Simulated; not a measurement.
SrMg:

```
Sr Mg
1.0
     0.00000    3.49951    3.49951
     3.49951    0.00000    3.49951
     3.49951    3.49951    0.00000
Sr Mg
1 1
Direct
  0.50000 0.50000 0.50000
  0.00000 0.00000 0.00000
```

The cell comes from a database or a generator and needn't be the stable form of this composition.

* Program: an electronic-structure code
* Task: single point
* Functional: PBE
* Potentials or basis: built-in PAW
* Cutoff: 420 eV (not typed: the program's choice for these potentials)
* k mesh: 7 × 7 × 7
* Occupations: fermi-dirac, width 0.05 eV
* Spin: no spin polarisation

On this cell: pressure 0.1 GPa; largest force zero by symmetry; band gap on the k mesh none (metal or under the smearing width).

The same run follows on a disturbed copy (atoms moved at random, drawn with an rms of 0.05 Å):

```
CELL_PARAMETERS angstrom
0.00000 3.49951 3.49951
3.49951 0.00000 3.49951
3.49951 3.49951 0.00000
ATOMIC_POSITIONS crystal
Sr 0.50435 0.49906 0.50124
Mg 0.99068 0.00769 0.99445
```

Problem. What changes?

Solution. The energy (extrapolated to zero smearing) moves by +2.6 meV/atom; pressure 0.2 GPa; largest force 0.140 eV/Å; band gap on the k mesh none (metal or under the smearing width).

Forces on the atoms (eV/Å):
```
Sr   0.012 -0.136 -0.033
Mg  -0.012  0.136  0.033
```

Stress tensor (GPa, compression positive):
```
 0.12  0.00  0.00
 0.00  0.21 -0.01
 0.00 -0.01  0.13
```

Of two timed runs behind this (PBE single point; inputs of 2 atoms), the shorter needed 1.5 s of wall time and the longer 11 s, on 2 threads of Intel Xeon Platinum 8259CL (Skylake/Cascade Lake). Launch command: `dft run input.yaml --threads 2 --pin off --max-ram 5120MiB --backend cpu --events-out ev --progress --plain --runs-dir out`. The hosts were shared, so the times are rough. The program was a development build.
